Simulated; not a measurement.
# TiAl: a line through an energy map

How does the energy of TiAl (P-6m2, No. 187; 2 atoms in the cell) vary with equal normal strain along x, y and z, at amplitude of mode 4 (184 cm⁻¹) = −0.08 Å?

Method: DFT LDA, scalar-relativistic, plane waves, PAW.

### 1 Starting point

Symmetry: P-6m2, No. 187, hexagonal system. The conventional cell has a = 2.812 Å, b = 2.812 Å, c = 4.591 Å, α = 90.00°, β = 90.00°, γ = 120.00°. Around Ti (site symmetry -6m2) lie 6 Al at 2.81 Å and 6 Ti at 2.81 Å. Around Al (site symmetry -6m2) lie 6 Ti at 2.81 Å and 6 Al at 2.81 Å.

As a file:

```
CELL_PARAMETERS angstrom
2.81191 0.00000 0.00000
-1.40595 2.43519 0.00000
0.00000 0.00000 4.59089
ATOMIC_POSITIONS crystal
Ti 0.00000 0.00000 0.00000
Al 0.33333 0.66667 0.50000
```

It goes back to an entry of the Materials Project, which need not be the stable form.

It is the result of an earlier relaxation at this level (volume 15.72 Å³/atom; gap on the mesh: none (metal)).

### 2 Plan of the line

The energy is mapped over a normal mode and a strain (zone-centre modes of the cell shown) (x along [1 0 0], y along [1 2 0], z along [0 0 1] of the conventional cell).

- amplitude of mode 4 (184 cm⁻¹), largest displacement in the unstrained cell: 7 values from −0.24 to 0.24 Å
- equal normal strain along x, y and z: 7 values from −2.50 to 2.50 %

Nothing else is relaxed (the pattern is fixed in fractional coordinates). Energies count from the relaxed high-symmetry cell. Points are written as (first, second).

The modes come from a phonon run on the reference cell, made beforehand.

Displacement patterns for an amplitude of 1 (Å):

```tsv
atom	x1	y1	z1
Ti1	-0.564	0.000	0.000
Al2	1.000	0.000	0.000
```

### 3 Point (−0.08 Å, −2.50 %)

File input.yaml:

```yaml
crystal:
  lattice:
    - [2.741612239, 0.0, 0.0]
    - [-1.3708061195, 2.3743058463, 0.0]
    - [0.0, 0.0, 4.4761156763]
  atoms:
    - { symbol: Ti, position: [0.0160368502, 0.0, 0.0] }
    - { symbol: Al, position: [0.3048829205, 0.6666666667, 0.5] }
basis:
  ecutwfc: 520.0
kpoints:
  mp_grid: { grid: [18, 18, 10] }
hamiltonian:
  xc: lda
scf:
  occupations: { method: gaussian, width: 0.15 }
output:
  forces: true
  stress: true
  eigenvalues: true
```

Command:

```sh
$ dft run input.yaml --threads 1 --pin off --max-ram 2048MiB --backend cpu --events-out ev --progress --plain --runs-dir out
```

What it wrote, shortened:

```text
Warning: RAYON_NUM_THREADS=1 ignored (pool sized by the plan → 1); use --threads N
[...]
Pseudopotentials: kind: paw
Pseudopotential: Ti, paw, valence charge 12, recommended cutoff 420 eV (normal), Ti.paw
Pseudopotential: Al, paw, valence charge 3, recommended cutoff 420 eV (normal), Al.paw
Functional definition: SPW92
[...]
Crystal: 2 atoms, lattice volume = 29.137 Å³
Basis set: ecut = 520 eV, 785 PW (Γ)
Bands: 12, of which v1, the nominal top of the filled ones, is band 8 counted from 1 (7 counted from 0)
Symmetry: 2 space group operations
Space group: Pm (ITA 6), of the structure as read, at distance tolerance 3.1e-5 Å
k-points: 984 of 3240 (time reversal used)
[...]
SCF iter   1: F=—  HF=-2963.620920 eV  |F-HF|=—  |Δ(HF+E_count)|=         —  Δρ=8.60e-3  dr2=2.64e-2  ethr=1.77e-3  ⟨swp⟩=5.0  Hψ=59922  notcnv=0
[...]
SCF iter   6: F=-2963.615052 eV  HF=-2963.615052 eV  |F-HF|=1.99e-10  |Δ(HF+E_count)|=   1.05e-8  Δρ=5.31e-6  dr2=4.87e-9  ethr=6.67e-10  ⟨swp⟩=5.1  Hψ=46751  notcnv=0
[...]
SCF converged after 6 iterations
Free energy (F): -2963.615052 eV
[...]
E sigma→0 (E₀):  -2963.602239 eV
Entropy (-TS):   -0.025627 eV (-12.813 meV/atom)
Fermi energy:    12.024623 eV
[...]
--- Forces (eV/Å), atoms counted from 1 ---
  atom   1  Ti    -0.30566231     0.04765213     0.00000000
  atom   2  Al     0.30567475    -0.04765227    -0.00000000
[...]
--- Stress (GPa, compression-positive) ---
        9.564048      -2.840306      -0.000000
       -2.840306       9.807173       0.000000
       -0.000000       0.000000      12.143547
  P = ⅓ Tr σ = 10.5049 GPa (105.049 kbar)
--- Band table (eV; the first three rows and the last of 984) ---
  k-point 0: bands = ["-43.6136", "-20.2858", "-19.6802", "-19.6730", "2.4660", "9.5836", "10.1985", "13.4147", "13.4299", "15.1733", "15.2350", "16.5620"]
[...]
```

Wall time 18 s (1 thread of Intel Xeon 6975P-C (Granite Rapids), shared host); peak memory 0.88 GiB.

That is 89 meV from the zero.

### 4 A further run, with the input changed

input.yaml: that of step 3 with these lines changed.

```diff
@@ -11,3 +11,3 @@
 kpoints:
-  mp_grid: { grid: [18, 18, 10] }
+  mp_grid: { grid: [1, 1, 1] }
 hamiltonian:
@@ -16,5 +16,6 @@
   occupations: { method: gaussian, width: 0.15 }
+  max_iter: 60
 output:
   forces: true
+  eigenvalues: true
   stress: true
-  eigenvalues: true
```

Command:

```sh
$ dft run input.yaml --threads 1 --pin off --max-ram 2048MiB --backend cpu --events-out ev --progress --plain --runs-dir out
```

What it wrote, shortened:

```text
Warning: RAYON_NUM_THREADS=1 ignored (pool sized by the plan → 1); use --threads N
[...]
[... 4 set-up lines as earlier in the session ...]
[...]
Crystal: 2 atoms, lattice volume = 29.137 Å³
Basis set: ecut = 520 eV, 785 PW (Γ)
Bands: 12, of which v1, the nominal top of the filled ones, is band 8 counted from 1 (7 counted from 0)
[... 2 set-up lines as earlier in the session ...]
k-points: 1
[...]
SCF iter   1: F=—  HF=-2969.880755 eV  |F-HF|=—  |Δ(HF+E_count)|=         —  Δρ=4.93e-2  dr2=4.79e-1  ethr=1.77e-3  ⟨swp⟩=5.0  Hψ=71  notcnv=0
[...]
SCF iter   7: F=-2969.694144 eV  HF=-2969.694144 eV  |F-HF|=2.34e-9  |Δ(HF+E_count)|=   2.13e-8  Δρ=7.65e-6  dr2=6.02e-9  ethr=6.67e-10  ⟨swp⟩=5.0  Hψ=56  notcnv=0
[...]
SCF converged after 7 iterations
Free energy (F): -2969.694144 eV
[...]
E sigma→0 (E₀):  -2969.626794 eV
Entropy (-TS):   -0.134701 eV (-67.350 meV/atom)
Fermi energy:    13.766633 eV
[...]
--- Forces (eV/Å), atoms counted from 1 ---
  atom   1  Ti    -0.34134391     0.05541937     0.00000000
  atom   2  Al     0.34134203    -0.05542276    -0.00000000
[...]
--- Stress (GPa, compression-positive) ---
      -32.599864      -1.164125      -0.000000
       -1.164129     -32.799835       0.000000
       -0.000000       0.000000     147.428424
  P = ⅓ Tr σ = 27.3429 GPa (273.429 kbar)
--- Band table (eV) ---
  k-point 0: bands = ["-43.3618", "-20.0763", "-19.4031", "-19.3909", "2.0982", "10.0650", "10.1165", "13.8337", "13.8427", "15.3541", "15.4325", "16.5015"]
```

It took 0.3 s on 1 thread of Intel Xeon 6975P-C (Granite Rapids), shared host; peak memory 0.31 GiB.

### 5 A look at that input

This run ends as converged. It gives a pressure of 27 GPa, far from the sound run.

The suspect setting: kpoints.mp_grid.grid is [1, 1, 1]. The zone is sampled at a single point, which suits only large cells or molecules.

The way back: set kpoints.mp_grid.grid to [18, 18, 10].

```tsv
run	ending	energy change	pressure (GPa)	gap (eV)	force (eV/Å)	cycles	time
step 3	converged	0	10.5	0.00	0.31	6	18 s
altered	converged	-3.04 eV/atom	27.3	0.00	0.35	7	0.3 s
```

Changing the k-point mesh moves the energy by -3.04 eV/atom, and the pressure goes from 10.5 to 27.3 GPa and the largest force goes from 0.31 to 0.35 eV/Å. The energy is not variational in the mesh, so the sign tells nothing. Cost: 7 SCF cycles against 6, 0.3 s against 18 s.

### 6 The run at (−0.08 Å, −1.67 %)

input.yaml: that of step 3 with these lines changed.

```diff
@@ -2,5 +2,5 @@
   lattice:
-    - [2.741612239, 0.0, 0.0]
-    - [-1.3708061195, 2.3743058463, 0.0]
-    - [0.0, 0.0, 4.4761156763]
+    - [2.7649510919, 0.0, 0.0]
+    - [-1.3824755459, 2.3945178858, 0.0]
+    - [0.0, 0.0, 4.5142200456]
   atoms:
```

Command:

```sh
$ dft run input.yaml --threads 1 --pin off --max-ram 2048MiB --backend cpu --events-out ev --progress --plain --runs-dir out
```

What it wrote, shortened:

```text
Warning: RAYON_NUM_THREADS=1 ignored (pool sized by the plan → 1); use --threads N
[...]
[... 4 set-up lines as earlier in the session ...]
[...]
Crystal: 2 atoms, lattice volume = 29.887 Å³
Basis set: ecut = 520 eV, 785 PW (Γ)
Bands: 12, of which v1, the nominal top of the filled ones, is band 8 counted from 1 (7 counted from 0)
[... 2 set-up lines as earlier in the session ...]
k-points: 984 of 3240 (time reversal used)
[...]
SCF iter   1: F=—  HF=-2963.660987 eV  |F-HF|=—  |Δ(HF+E_count)|=         —  Δρ=8.49e-3  dr2=2.61e-2  ethr=1.77e-3  ⟨swp⟩=5.0  Hψ=59942  notcnv=0
[...]
SCF iter   6: F=-2963.655249 eV  HF=-2963.655249 eV  |F-HF|=8.73e-11  |Δ(HF+E_count)|=   3.52e-9  Δρ=5.09e-6  dr2=4.43e-9  ethr=6.67e-10  ⟨swp⟩=5.1  Hψ=46734  notcnv=0
[...]
SCF converged after 6 iterations
Free energy (F): -2963.655249 eV
[...]
E sigma→0 (E₀):  -2963.642250 eV
Entropy (-TS):   -0.025998 eV (-12.999 meV/atom)
Fermi energy:    11.659623 eV
[...]
--- Forces (eV/Å), atoms counted from 1 ---
  atom   1  Ti    -0.29198485     0.04562598     0.00000000
  atom   2  Al     0.29199710    -0.04562702     0.00000000
[...]
--- Stress (GPa, compression-positive) ---
        6.067145      -2.584036       0.000000
       -2.584036       6.290349       0.000000
        0.000000       0.000000       7.831775
  P = ⅓ Tr σ = 6.7298 GPa (67.298 kbar)
--- Band table (eV; the first three rows and the last of 984) ---
  k-point 0: bands = ["-44.0299", "-20.6945", "-20.1294", "-20.1219", "2.2317", "9.2489", "9.8402", "13.0231", "13.0379", "14.7202", "14.7791", "16.0636"]
[...]
```

Wall time 19 s (1 thread of Intel Xeon 6975P-C (Granite Rapids), shared host); peak memory 0.88 GiB.

On the map this point reads 49 meV.

### 7 Point (−0.08 Å, −0.83 %)

input.yaml: that of step 6 with these lines changed.

```diff
@@ -2,5 +2,5 @@
   lattice:
-    - [2.7649510919, 0.0, 0.0]
-    - [-1.3824755459, 2.3945178858, 0.0]
-    - [0.0, 0.0, 4.5142200456]
+    - [2.7885711358, 0.0, 0.0]
+    - [-1.3942855679, 2.4149734439, 0.0]
+    - [0.0, 0.0, 4.5527835038]
   atoms:
@@ -20 +20,5 @@
   eigenvalues: true
+  write_density: true
+  write_potential: true
+  elf: true
+  volumetric_format: npy
```

Command:

```sh
$ dft run input.yaml --threads 1 --pin off --max-ram 2048MiB --backend cpu --events-out ev --progress --plain --runs-dir out
```

What it wrote, shortened:

```text
[...]
SCF converged after 6 iterations
Free energy (F): -2963.679182 eV
[...]
E sigma→0 (E₀):  -2963.665971 eV
Entropy (-TS):   -0.026422 eV (-13.211 meV/atom)
Fermi energy:    11.302349 eV
[...]
--- Forces (eV/Å), atoms counted from 1 ---
  atom   1  Ti    -0.27824999     0.04357785     0.00000000
  atom   2  Al     0.27826376    -0.04358130     0.00000000
[...]
--- Stress (GPa, compression-positive) ---
        2.851658      -2.340575       0.000000
       -2.340575       3.053338       0.000000
        0.000000       0.000000       3.889529
  P = ⅓ Tr σ = 3.2648 GPa (32.648 kbar)
--- Band table (eV; the first three rows and the last of 984) ---
  k-point 0: bands = ["-44.4403", "-21.0976", "-20.5703", "-20.5625", "2.0035", "8.9211", "9.4912", "12.6378", "12.6522", "14.2750", "14.3312", "15.5735"]
[...]
```

Run time: 25 s. Hardware: 1 thread of Intel Xeon 6975P-C (Granite Rapids), shared host; peak memory 0.88 GiB.

Density in a lattice plane of the grid's cell (edges 2.79 and 4.55 Å, at 0.000 of the third edge), which holds Ti.

Ten even steps from ' ' (0.19 e/Å³) to '@' (10.21 e/Å³):
```
@@%%**--..            ::++%%
**++--..                ::==
::::..                    ..
                            
                            
                            
                            
                            
                            
                            
                            
                            
                            
                            
                            
                            
::::..                    ..
**++--..                ::==
@@%%**--..            ::++%%
@@@@##==..            ::**@@
```
Columns run along the first of these edges and rows up along the second, over one cell in 14 and 20 even steps from the bottom left corner. Atoms in the plane (fractional): Ti at (0.02, 0.00).

ELF in the same plane.

Values, 12 rows by 8 columns:
```
0.49 0.59 0.44 0.15 0.28 0.16 0.34 0.61
0.52 0.38 0.15 0.20 0.42 0.25 0.12 0.31
0.16 0.17 0.25 0.46 0.59 0.48 0.26 0.16
0.44 0.48 0.55 0.60 0.62 0.59 0.51 0.45
0.63 0.65 0.63 0.53 0.46 0.54 0.60 0.61
0.67 0.69 0.64 0.44 0.33 0.48 0.61 0.65
0.63 0.65 0.63 0.53 0.46 0.54 0.60 0.61
0.44 0.48 0.55 0.60 0.62 0.59 0.51 0.45
0.16 0.17 0.25 0.46 0.59 0.48 0.26 0.16
0.52 0.38 0.15 0.20 0.42 0.25 0.12 0.31
0.49 0.59 0.44 0.15 0.28 0.16 0.34 0.61
0.00 0.31 0.58 0.21 0.24 0.17 0.50 0.46
```
Columns run along the first of these edges and rows up along the second, over one cell in 8 and 12 even steps from the bottom left corner. Atoms in the plane (fractional): Ti at (0.02, 0.00).

Both are smooth fields of the valence electrons: close to the nuclei they are not physical.


That is 25 meV from the zero.

### 8 Point (−0.08 Å, 0.00 %)

File input.yaml:

```yaml
crystal:
  lattice:
    - [2.8119099887, 0.0, 0.0]
    - [-1.4059549943, 2.4351854834, 0.0]
    - [0.0, 0.0, 4.5908878731]
  atoms:
    - { symbol: Ti, position: [0.0160368502, 0.0, 0.0] }
    - { symbol: Al, position: [0.3048829205, 0.6666666667, 0.5] }
basis:
  ecutwfc: 520.0
kpoints:
  mp_grid: { grid: [18, 18, 10] }
hamiltonian:
  xc: lda
scf:
  occupations: { method: gaussian, width: 0.15 }
output:
  forces: true
  stress: true
  eigenvalues: true
```

Command:

```sh
$ dft run input.yaml --threads 1 --pin off --max-ram 2048MiB --backend cpu --events-out ev --progress --plain --runs-dir out
```

What it wrote, shortened:

```text
Warning: RAYON_NUM_THREADS=1 ignored (pool sized by the plan → 1); use --threads N
[...]
[... 4 set-up lines as earlier in the session ...]
[...]
Crystal: 2 atoms, lattice volume = 31.436 Å³
Basis set: ecut = 520 eV, 833 PW (Γ)
Bands: 12, of which v1, the nominal top of the filled ones, is band 8 counted from 1 (7 counted from 0)
[... 1 set-up line as earlier in the session ...]
Space group: Pm (ITA 6), of the structure as read, at distance tolerance 3.2e-5 Å
k-points: 984 of 3240 (time reversal used)
[...]
SCF iter   1: F=—  HF=-2963.691898 eV  |F-HF|=—  |Δ(HF+E_count)|=         —  Δρ=7.77e-3  dr2=2.11e-2  ethr=1.77e-3  ⟨swp⟩=5.0  Hψ=59872  notcnv=0
[...]
SCF iter   6: F=-2963.687350 eV  HF=-2963.687350 eV  |F-HF|=1.10e-10  |Δ(HF+E_count)|=   1.80e-9  Δρ=4.06e-6  dr2=2.96e-9  ethr=6.67e-10  ⟨swp⟩=4.9  Hψ=43498  notcnv=0
[...]
SCF converged after 6 iterations
Free energy (F): -2963.687350 eV
[...]
E sigma→0 (E₀):  -2963.673907 eV
Entropy (-TS):   -0.026887 eV (-13.443 meV/atom)
Fermi energy:    10.960681 eV
[...]
--- Forces (eV/Å), atoms counted from 1 ---
  atom   1  Ti    -0.26480025     0.04157408     0.00000000
  atom   2  Al     0.26481254    -0.04157578     0.00000000
[...]
--- Stress (GPa, compression-positive) ---
       -0.029096      -2.116514       0.000000
       -2.116514       0.151079       0.000000
        0.000000       0.000000       0.381241
  P = ⅓ Tr σ = 0.1677 GPa (1.677 kbar)
--- Band table (eV; the first three rows and the last of 984) ---
  k-point 0: bands = ["-44.8355", "-21.4859", "-20.9930", "-20.9849", "1.7865", "8.6075", "9.1595", "12.2676", "12.2816", "13.8479", "13.9015", "15.1029"]
[...]
```

It took 19 s on 1 thread of Intel Xeon 6975P-C (Granite Rapids), shared host; peak memory 0.91 GiB.

That is 17 meV from the zero.

(Continued in part 2 of 2.)
